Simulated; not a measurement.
# NiAs2O6: magnetic order and moments, part 2 of 3

Aim, for NiAs2O6: find which magnetic order is lowest.

DFT PBE, scalar-relativistic, plane waves, PAW for the base; runs at other levels say so in their headings and inputs. Earlier steps stand in the parts before. Steps at another level of theory say so in their titles or inputs.

## (6) Magnetic start with U = 6 eV: ferromagnetic

The input, input.yaml:

```yaml
crystal:
  lattice:
    - [4.7761260733, 0.0, 0.0]
    - [-2.3880630366, 4.1362465111, 0.0]
    - [0.0, 0.0, 4.42010369]
  atoms:
    - { symbol: Ni, position: [0.0, 0.0, 0.0], spin: 2.0 }
    - { symbol: As, position: [0.3333333333, 0.6666666667, 0.5] }
    - { symbol: As, position: [0.6666666667, 0.3333333333, 0.5] }
    - { symbol: O, position: [0.36122723, 0.36122723, 0.72796343] }
    - { symbol: O, position: [0.63877277, 0.0, 0.72796343] }
    - { symbol: O, position: [0.0, 0.63877277, 0.72796343] }
    - { symbol: O, position: [0.36122723, 0.0, 0.27203657] }
    - { symbol: O, position: [0.0, 0.36122723, 0.27203657] }
    - { symbol: O, position: [0.63877277, 0.63877277, 0.27203657] }
basis:
  ecutwfc: 420
kpoints:
  mp_grid: { grid: [6, 6, 6] }
hamiltonian:
  xc: pbe
  hubbard: { sites: [{ species: Ni, l: d, u_eff: 6.0 }] }
scf:
  occupations: { method: gaussian, width: 0.05 }
output:
  forces: true
  stress: true
  eigenvalues: true
  populations: true
magnetization:
  spin_polarized: true
```

Launch:

```bash
$ dft run input.yaml --threads 2 --pin off --max-ram 5120MiB --backend cpu --events-out ev --progress --plain --runs-dir out
```

The program printed:

```text
Warning: RAYON_NUM_THREADS=2 ignored (pool sized by the plan → 2); use --threads N
Ni: projections on atomic orbitals take those of the free atom [Ne] 3s2 3p6 3d8 4s2, of charge +0.00 (hamiltonian.pseudopotentials.projection_atoms); the dataset's partial waves leave at most 1.6e-6 of an orbital's norm unspanned inside its sphere
As: projections on atomic orbitals take those of the free atom [Ar] 3d10 4s2 4p3, of charge +0.00 (hamiltonian.pseudopotentials.projection_atoms); the dataset's partial waves leave at most 1.7e-6 of an orbital's norm unspanned inside its sphere
O: projections on atomic orbitals take those of the free atom [He] 2s2 2p4, of charge +0.00 (hamiltonian.pseudopotentials.projection_atoms); the dataset's partial waves leave at most 1.9e-8 of an orbital's norm unspanned inside its sphere
Engine: dft, x86_64-unknown-linux-gnu
Pseudopotentials: kind: paw
Pseudopotential: Ni, paw, valence charge 18, recommended cutoff 420 eV (normal), Ni.paw
Pseudopotential: As, paw, valence charge 15, recommended cutoff 420 eV (normal), As.paw
Pseudopotential: O, paw, valence charge 6, recommended cutoff 420 eV (normal), O.paw
Functional definition: PBE
  parameter kappa = 0.804
  parameter beta = 0.06672455060314922
  exchange = pbe_x(kappa = kappa, mu = beta*pi^2/3)
  correlation = pbe_c(beta = beta)
Crystal: 9 atoms, lattice volume = 87.320 Å³
Basis set: ecut = 420 eV, 1701 PW (Γ), exchange–correlation on 64×64×60 points (8 copies of the dense FFT grid, shifted against one another)
Bands: 52, of which v1, the nominal top of the filled ones, is band 42 counted from 1 (41 counted from 0)
Symmetry: 12 space group operations
Space group: P-31m (ITA 162), of the structure as read, at distance tolerance 4.4e-5 Å
Magnetic group: BNS 162.73 (UNI 1303), of the structure as read, at distance tolerance 4.4e-5 Å
k-points: 34 of 216
Non-local potential: Ni, projectors of the file, l = 0: 3, l = 1: 2, l = 2: 3, l = 3: 1
Non-local potential: As, projectors of the file, l = 0: 2, l = 1: 2, l = 2: 3, l = 3: 1
Non-local potential: O, projectors of the file, l = 0: 2, l = 1: 2, l = 2: 1
PAW form: soft (Blöchl's): semilocal exchange-correlation on the pseudo side does not see the compensation charge
PAW one-centre angular grid: Ni, 590 points (default); XC on 64 Gauss nodes
PAW one-centre angular grid: As, 590 points (default); XC on 64 Gauss nodes
PAW one-centre angular grid: O, 110 points (default); XC on 64 Gauss nodes
Initial density: superposition of atomic densities (chi_scale 0.1, normalization cell, long waves kept (reshape's long-wave potential 0.05 eV rms))
Starting moments: Σ|m| = 2 μB on 1 of 9 sites
Initial wavefunctions: pseudopotential atomic-orbital guess
Functional: x = pbe(κ = 0.804, μ = 0.2195149727645171), c = pbe(β = 0.06672455060314922)
SCF iter   1: F=—  HF=-18958.765464 eV  |F-HF|=—  |Δ(HF+E_count)|=         —  Δρ=2.48e-1 (↑6.30e-2 ↓2.48e-1)  dr2=7.18e1  dr2_m=7.56e0  M=0.173 μB ∫|m|=0.214 μB  β_m=0.30  ethr=3.10e-3  ⟨swp⟩=6.0  Hψ=12284  notcnv=0  defer=8
preconditioner: auto → Kerker (q_TF=auto, 2.711 Å⁻¹)  [metal: Δε(μ)=0.004 eV  Ē_g=15.871 eV  σ=0.050 eV  W_gap=0.04  n_scr=26 (ndim 8)  ℏωp=29.7 eV  f_vac=0.006  D(μ)=9.90/eV (n_scr^D=144)]
spin=Collinear: Kerker preconditioning applied to the charge; magnetization (m = ρ↑ − ρ↓) channel mixes plain (no charge-response kernel on spin).
SCF iter   2: F=—  HF=-18948.893081 eV  |F-HF|=—  |Δ(HF+E_count)|=    9.87e0  Δρ=5.20e-2 (↑4.53e-2 ↓5.20e-2)  dr2=4.90e0  dr2_m=3.67e-1  M=2.000 μB ∫|m|=2.010 μB  β_m=1.00  ethr=3.10e-3  ⟨swp⟩=3.5  Hψ=8775  notcnv=0  defer=212
preconditioner: auto → Resta (q_TF=auto, 2.711 Å⁻¹)  ε∞=4.9  [insulator: Δε(μ)=0.273 eV  Ē_g=15.126 eV  σ=0.050 eV  W_gap=1.00  n_scr=26 (ndim 8)  ℏωp=29.7 eV  f_vac=0.006  D(μ)=0.00/eV (n_scr^D=0)  ε∞_Penn≈4.9]
spin=Collinear: Resta preconditioning applied to the charge; magnetization (m = ρ↑ − ρ↓) channel mixes plain (no charge-response kernel on spin).
SCF iter   3: F=—  HF=-18948.391992 eV  |F-HF|=—  |Δ(HF+E_count)|=   5.01e-1  Δρ=3.25e-2 (↑2.97e-2 ↓3.25e-2)  dr2=1.90e0  dr2_m=6.55e-2  M=2.000 μB ∫|m|=2.053 μB  β_m=1.00  ethr=3.10e-3  ⟨swp⟩=2.5  Hψ=6444  notcnv=0  defer=321
SCF iter   4: F=—  HF=-18948.676397 eV  |F-HF|=—  |Δ(HF+E_count)|=   2.84e-1  Δρ=1.43e-2 (↑1.36e-2 ↓1.43e-2)  dr2=1.50e-1  dr2_m=7.20e-2  M=2.000 μB ∫|m|=2.061 μB  β_m=1.00  ethr=2.27e-3  ⟨swp⟩=2.8  Hψ=6903  notcnv=0  defer=308
SCF iter   5: F=—  HF=-18949.384525 eV  |F-HF|=—  |Δ(HF+E_count)|=   7.08e-1  Δρ=2.19e-2 (↑6.30e-3 ↓2.19e-2)  dr2=5.14e-1  dr2_m=5.45e-2  M=2.000 μB ∫|m|=2.063 μB  β_m=1.00  ethr=1.79e-4  ⟨swp⟩=2.7  Hψ=7035  notcnv=0  defer=325
SCF iter   6: F=—  HF=-18949.691877 eV  |F-HF|=—  |Δ(HF+E_count)|=   3.07e-1  Δρ=1.06e-2 (↑7.71e-3 ↓1.06e-2)  dr2=2.74e-1  dr2_m=1.84e-3  M=2.000 μB ∫|m|=2.049 μB  β_m=1.00  ethr=1.79e-4  ⟨swp⟩=2.1  Hψ=5850  notcnv=0  defer=325
SCF iter   7: F=—  HF=-18949.883710 eV  |F-HF|=—  |Δ(HF+E_count)|=   1.92e-1  Δρ=4.61e-3 (↑3.87e-3 ↓4.61e-3)  dr2=7.49e-2  dr2_m=2.04e-4  M=2.000 μB ∫|m|=2.043 μB  β_m=0.30  ethr=1.79e-4  ⟨swp⟩=2.1  Hψ=5052  notcnv=0  defer=325
Mixer restart at iter 7: flushing history
spin-set hold released at iteration 7 (site moments contracting): the magnetisation degrees of freedom join the quasi-Newton model from the next iteration; the mixer history was flushed
SCF iter   8: F=—  HF=-18950.006812 eV  |F-HF|=—  |Δ(HF+E_count)|=   1.23e-1  Δρ=3.83e-3 (↑2.44e-3 ↓3.83e-3)  dr2=4.39e-2  dr2_m=8.23e-4  M=2.000 μB ∫|m|=2.042 μB  β_m=0.65  ethr=8.91e-5  ⟨swp⟩=1.8  Hψ=3908  notcnv=0  defer=323
SCF iter   9: F=—  HF=-18950.138428 eV  |F-HF|=—  |Δ(HF+E_count)|=   1.32e-1  Δρ=1.82e-3 (↑4.74e-4 ↓1.82e-3)  dr2=4.77e-3  dr2_m=6.36e-4  M=2.000 μB ∫|m|=2.038 μB  β_m=0.66  ethr=5.22e-5  ⟨swp⟩=2.3  Hψ=6833  notcnv=0  defer=323
SCF iter  10: F=—  HF=-18950.137421 eV  |F-HF|=—  |Δ(HF+E_count)|=   1.01e-3  Δρ=1.09e-3 (↑1.09e-3 ↓8.46e-4)  dr2=1.15e-3  dr2_m=3.58e-5  M=2.000 μB ∫|m|=2.036 μB  β_m=0.66  ethr=5.67e-6  ⟨swp⟩=2.0  Hψ=6658  notcnv=0  defer=330
SCF iter  11: F=—  HF=-18950.137540 eV  |F-HF|=—  |Δ(HF+E_count)|=   1.19e-4  Δρ=4.10e-4 (↑4.10e-4 ↓3.83e-4)  dr2=2.01e-4  dr2_m=1.09e-5  M=2.000 μB ∫|m|=2.036 μB  β_m=0.83  ethr=1.37e-6  ⟨swp⟩=2.0  Hψ=6037  notcnv=0  defer=330
SCF iter  12: F=—  HF=-18950.137612 eV  |F-HF|=—  |Δ(HF+E_count)|=   7.20e-5  Δρ=1.76e-4 (↑1.33e-4 ↓1.76e-4)  dr2=3.31e-5  dr2_m=3.71e-6  M=2.000 μB ∫|m|=2.036 μB  β_m=0.79  ethr=2.39e-7  ⟨swp⟩=2.0  Hψ=6019  notcnv=0  defer=330
SCF iter  13: F=—  HF=-18950.137614 eV  |F-HF|=—  |Δ(HF+E_count)|=   1.51e-6  Δρ=9.30e-5 (↑1.67e-5 ↓9.30e-5)  dr2=2.32e-6  dr2_m=1.59e-6  M=2.000 μB ∫|m|=2.036 μB  β_m=0.89  ethr=3.94e-8  ⟨swp⟩=2.0  Hψ=6055  notcnv=0  defer=330
SCF iter  14: F=—  HF=-18950.137623 eV  |F-HF|=—  |Δ(HF+E_count)|=   9.67e-6  Δρ=4.12e-5 (↑1.63e-5 ↓4.12e-5)  dr2=7.00e-7  dr2_m=3.01e-7  M=2.000 μB ∫|m|=2.036 μB  β_m=0.93  ethr=2.77e-9  ⟨swp⟩=2.0  Hψ=6024  notcnv=0  defer=330
SCF iter  15: F=—  HF=-18950.137625 eV  |F-HF|=—  |Δ(HF+E_count)|=   1.68e-6  Δρ=1.05e-5 (↑7.90e-6 ↓1.05e-5)  dr2=1.26e-7  dr2_m=1.20e-8  M=2.000 μB ∫|m|=2.036 μB  β_m=0.82  ethr=8.34e-10  ⟨swp⟩=2.0  Hψ=6052  notcnv=0  defer=330
iter 16 met the thresholds in force, and the SCF goes on: an eigenvalue changes by 1.03 meV, over its tolerance of 0.50 meV (output.eigenvalues, Limitations)
SCF iter  16: F=-18950.137625 eV  HF=-18950.137625 eV  |F-HF|=2.37e-9  |Δ(HF+E_count)|=   3.56e-8  Δρ=4.75e-6 (↑3.77e-6 ↓4.75e-6)  dr2=4.96e-8  dr2_m=1.09e-9  M=2.000 μB ∫|m|=2.036 μB  β_m=0.91  ethr=1.19e-10  ⟨swp⟩=11.4  Hψ=16772  notcnv=0
SCF iter  17: F=-18950.137625 eV  HF=-18950.137625 eV  |F-HF|=4.98e-10  |Δ(HF+E_count)|=   2.27e-8  Δρ=1.61e-6 (↑7.23e-7 ↓1.61e-6)  dr2=2.92e-9  dr2_m=3.58e-10  M=2.000 μB ∫|m|=2.036 μB  ethr=5.90e-11  ⟨swp⟩=2.3  Hψ=11031  notcnv=0
SCF 1 converged in 17 iterations: F = -18950.137625 eV  dr2 = 2.92e-9
Symmetry: 4 space group operations
k-points: 68 of 216
Initial density: read from a saved state, or passed on in memory by an earlier SCF of this step, an earlier step, the calling program or the single point that the run made first
Starting moments: Σ|m| = 2 μB on 1 of 9 sites; this step starts from the density that it was given
Initial wavefunctions: those read from a saved state, or passed on in memory by an earlier step or the calling program
iter 1 solved again at ethr=3.47e-12 eV; its pass at ethr=1.19e-6 eV (dr2=2.91e-9 eV) is discarded
SCF iter   1: F=—  HF=-18950.137625 eV  |F-HF|=—  |Δ(HF+E_count)|=         —  Δρ=1.61e-6 (↑7.23e-7 ↓1.61e-6)  dr2=2.91e-9  dr2_m=3.59e-10  M=2.000 μB ∫|m|=2.036 μB  ethr=3.47e-12  ⟨swp⟩=1.0  Hψ=29379  notcnv=0
preconditioner: auto → Resta (q_TF=auto, 2.711 Å⁻¹)  ε∞=4.8  [insulator: Δε(μ)=2.738 eV  Ē_g=15.341 eV  σ=0.050 eV  W_gap=1.00  n_scr=26 (ndim 8)  ℏωp=29.7 eV  f_vac=0.037  D(μ)=0.00/eV (n_scr^D=0)  ε∞_Penn≈4.8]
spin=Collinear: Resta preconditioning applied to the charge; magnetization (m = ρ↑ − ρ↓) channel mixes plain (no charge-response kernel on spin).
an SCF along what the orbitals of the run's state read of its open shells (or to have them read: on a GPU, or by another smearing), with 8 of the crystal's symmetry operations given up (68 k-points in place of 34), reached no lower state that the run goes on to. This is no proof of a minimum
SCF converged after 17 iterations
an eigenvalue changed by more than its tolerance at an iteration that met the thresholds in force, so the SCF went on 1 time: the last check found none over its tolerance
Magnetization: 2.0000 μB (43.0000 up, 41.0000 down)
Absolute magnetization: 2.0337 μB (∫|ρ↑−ρ↓|, with the PAW one-centre terms)
Spin contamination: 0.0020 ħ² per cell (⟨S²⟩ above its minimum at these occupations)
Per-site moments (μB) at R_I (Å): [(1.753016386150822, 0.8674653387544934), (0.002999474166347603, 0.7556240382271908), (0.002999474166347561, 0.7556240382271908), (0.027444547418677356, 0.755624038227191), (0.027444547418677315, 0.7556240382271908), (0.027444547418677284, 0.7556240382271908), (0.02744454741867748, 0.7556240382271909), (0.02744454741867728, 0.7556240382271909), (0.027444547418677332, 0.755624038227191)]
Free energy (F): -18950.137625 eV
Harris-Foulkes:  -18950.137625 eV  (|F-HF|=4.98e-10)
Internal energy: -18950.137625 eV  (E = F + TS)
E sigma→0 (E₀):  -18950.137625 eV
Fermi energy:    11.136981 eV
--- Per-component energies (eV) ---
  E_band       = -877.689455
  E_kinetic    = 1542.191817
  E_local      = -9413.928609  (includes V_loc(G=0)·N_el)
  E_nonlocal   = -395.035311
  E_hartree    = 4272.545813
  E_xc         = -681.117325
  E_vxc        = -827.816128  (∫ρ·V_xc dr)
  E_hubbard    = 0.661217  (on-site DFT+U / exact-exchange correction)
  E_vhub       = -23.264799  (the Hubbard potential's part of the band-sum identity)
  E_paw        = -6268.249457  (= ΣΔE_a)
  E_vpaw       = -304.944227  (= ΣTr[D̂ρ^β])
  E_aug_tail   = 0.015431  (compensation charges beyond the density's cutoff)
  E_ewald      = -8007.221201
  E_smearing   = -0.000000  (= −TS)
  E_closure    = -0.000000  (closes the sum)
  Σ components = -18950.137625   (vs F -18950.137625, Δ=0.00e0)
--- Forces (eV/Å), atoms counted from 1 ---
  atom   1  Ni    -0.00000000     0.00000000     0.00000000
  atom   2  As    -0.00000000    -0.00000000     0.00000000
  atom   3  As     0.00000000     0.00000000     0.00000000
  atom   4  O     -0.02756265    -0.04773991     0.26777891
  atom   5  O      0.05512530    -0.00000000     0.26777891
  atom   6  O     -0.02756265     0.04773991     0.26777891
  atom   7  O     -0.05512530     0.00000000    -0.26777891
  atom   8  O      0.02756265    -0.04773991    -0.26777891
  atom   9  O      0.02756265     0.04773991    -0.26777891
  max |Σ_I F_I| component: 1.39e-17 eV/Å
--- Stress (GPa, compression-positive) ---
       10.028461      -0.000000      -0.000000
       -0.000000      10.028461       0.000000
       -0.000000       0.000000       9.954985
  P = ⅓ Tr σ = 10.0040 GPa (100.040 kbar)
--- Band table (eV; the first three rows and the last of 68) ---
  k-point 0 ↑: bands = ["-94.1811", "-54.5491", "-54.5344", "-54.5344", "-26.4491", "-26.4491", "-26.4327", "-26.4327", "-26.3799", "-26.3643", "-26.3643", "-26.3543", "-26.3543", "-26.3403", "-11.8821", "-8.4470", "-8.4470", "-8.1970", "-7.1691", "-7.1691", "-2.0414", "1.2508", "2.4301", "2.4301", "3.4890", "4.6265", "4.6265", "4.7171", "4.8794", "4.8794", "5.8776", "5.8776", "6.9243", "7.1347", "7.4158", "7.4158", "7.9303", "7.9303", "8.9013", "8.9013", "8.9875", "8.9875", "9.4866", "12.5058", "14.8041", "17.0888", "19.0673", "20.2477", "20.2477", "21.0458", "21.0458", "22.1746"]
  k-point 1 ↑: bands = ["-94.1811", "-54.5491", "-54.5344", "-54.5344", "-26.4492", "-26.4492", "-26.4327", "-26.4327", "-26.3798", "-26.3643", "-26.3643", "-26.3543", "-26.3543", "-26.3402", "-11.8341", "-8.4175", "-8.4175", "-8.3161", "-7.2008", "-7.2008", "-2.0094", "1.5344", "2.5388", "2.5388", "3.3831", "4.2630", "4.2630", "4.7935", "4.9199", "4.9199", "5.6617", "5.6617", "6.6486", "7.1561", "7.8016", "7.8016", "8.0426", "8.0426", "8.8413", "8.8413", "9.0749", "9.1829", "9.1829", "12.9671", "15.0151", "16.9535", "19.2656", "20.0498", "20.0498", "20.7528", "20.7528", "22.0838"]
  k-point 2 ↑: bands = ["-94.1811", "-54.5491", "-54.5344", "-54.5344", "-26.4493", "-26.4493", "-26.4327", "-26.4327", "-26.3797", "-26.3643", "-26.3643", "-26.3544", "-26.3544", "-26.3401", "-11.7304", "-8.5554", "-8.3530", "-8.3530", "-7.2697", "-7.2697", "-1.9429", "2.2001", "2.8556", "2.8556", "3.1741", "3.8995", "3.8995", "4.2675", "4.2675", "4.9570", "5.8037", "5.8037", "5.9817", "7.2281", "7.8759", "7.8759", "8.4055", "8.5823", "8.5823", "8.9641", "8.9641", "9.4254", "9.4254", "13.7502", "15.4398", "16.6531", "19.7167", "19.7167", "19.7639", "20.1550", "20.1550", "21.3075"]
  k-point 33 ↓: bands = ["-91.8894", "-52.3044", "-52.3044", "-52.2949", "-26.4824", "-26.4384", "-26.4384", "-26.3913", "-26.3855", "-26.3735", "-26.3735", "-26.3425", "-26.3425", "-26.3317", "-10.4064", "-10.4064", "-8.9092", "-7.6022", "-7.6022", "-6.9100", "0.6998", "0.6998", "3.2001", "3.2001", "3.2234", "5.2223", "5.2223", "5.3149", "5.6053", "6.4386", "6.4386", "6.5457", "7.5944", "7.5944", "7.9948", "8.0168", "8.2602", "8.2602", "8.9336", "9.5074", "9.5074", "13.6299", "13.6299", "15.1505", "15.1505", "17.5029", "17.7840", "17.7840", "20.8047", "20.9651", "20.9958", "20.9958"]
Occupation matrices written to <dir>
--- Löwdin populations: 9 sites ---
  site symbol       q [e]    m [muB]
     0     Ni     16.6782     1.7631
     1     As     13.1196     0.0021
     2     As     13.1196     0.0021
     3      O      6.7583     0.0376
     4      O      6.7583     0.0376
     5      O      6.7583     0.0376
     6      O      6.7583     0.0376
     7      O      6.7583     0.0376
     8      O      6.7583     0.0376
  spilling = 0.006341 (of n_electrons = 84.000000)
```

It took 28 s on 2 threads of AMD EPYC 7B13 (Zen 3), shared host; peak memory 1.4 GiB.

Read-out: -2105.5708 eV/atom at zero smearing, pressure 10.00 GPa, largest force 0.273 eV/Å and a gap of 2.74 eV on the mesh. Site moments in spheres: Ni +1.75 μB; cell moment 2.00 μB.

## (7) Start: no spin polarisation, with r2SCAN

input.yaml, as its differences from that of step 6:

```diff
@@ -6,3 +6,3 @@
   atoms:
-    - { symbol: Ni, position: [0.0, 0.0, 0.0], spin: 2.0 }
+    - { symbol: Ni, position: [0.0, 0.0, 0.0] }
     - { symbol: As, position: [0.3333333333, 0.6666666667, 0.5] }
@@ -16,3 +16,3 @@
 basis:
-  ecutwfc: 420
+  ecutwfc: 500
 kpoints:
@@ -20,6 +20,5 @@
 hamiltonian:
-  xc: pbe
-  hubbard: { sites: [{ species: Ni, l: d, u_eff: 6.0 }] }
+  xc: r2scan
 scf:
-  occupations: { method: gaussian, width: 0.05 }
+  occupations: { method: gaussian, width: 0.02 }
 output:
@@ -28,4 +27 @@
   eigenvalues: true
-  populations: true
-magnetization:
-  spin_polarized: true
```

Launch:

```bash
$ dft run input.yaml --threads 2 --pin off --max-ram 5120MiB --backend cpu --events-out ev --progress --plain --runs-dir out
```

The program printed, cut to the lines that bear on the results:

```text
Warning: RAYON_NUM_THREADS=2 ignored (pool sized by the plan → 2); use --threads N
[...]
[... 1 set-up line as earlier in the session ...]
Pseudopotential: Ni, paw, valence charge 18, recommended cutoff 500 eV (meta_gga), Ni.paw
Pseudopotential: As, paw, valence charge 15, recommended cutoff 500 eV (meta_gga), As.paw
Pseudopotential: O, paw, valence charge 6, recommended cutoff 500 eV (meta_gga), O.paw
Functional definition: r2SCAN
[...]
Crystal: 9 atoms, lattice volume = 87.320 Å³
[...]
  atom   5  O      0.18859089    -0.00000000     0.02437076
  atom   6  O     -0.09429545     0.16332450     0.02437076
  atom   7  O     -0.18859089     0.00000000    -0.02437076
  atom   8  O      0.09429545    -0.16332450    -0.02437076
[...]
--- Stress (GPa, compression-positive) ---
       -0.078243      -0.000000       0.000000
       -0.000000      -0.078243       0.000000
        0.000000      -0.000000      -1.056399
  P = ⅓ Tr σ = -0.4043 GPa (-4.043 kbar)
--- Band table (eV; the first three rows and the last of 34) ---
[...]
```

Wall time 8.2 s (2 threads of AMD EPYC 7B13 (Zen 3), shared host); peak memory 0.72 GiB.

Result: -2108.9260 eV/atom at zero smearing, pressure -0.40 GPa, largest force 0.190 eV/Å and no gap on the mesh.

(Part 2 of 3 ends here.)
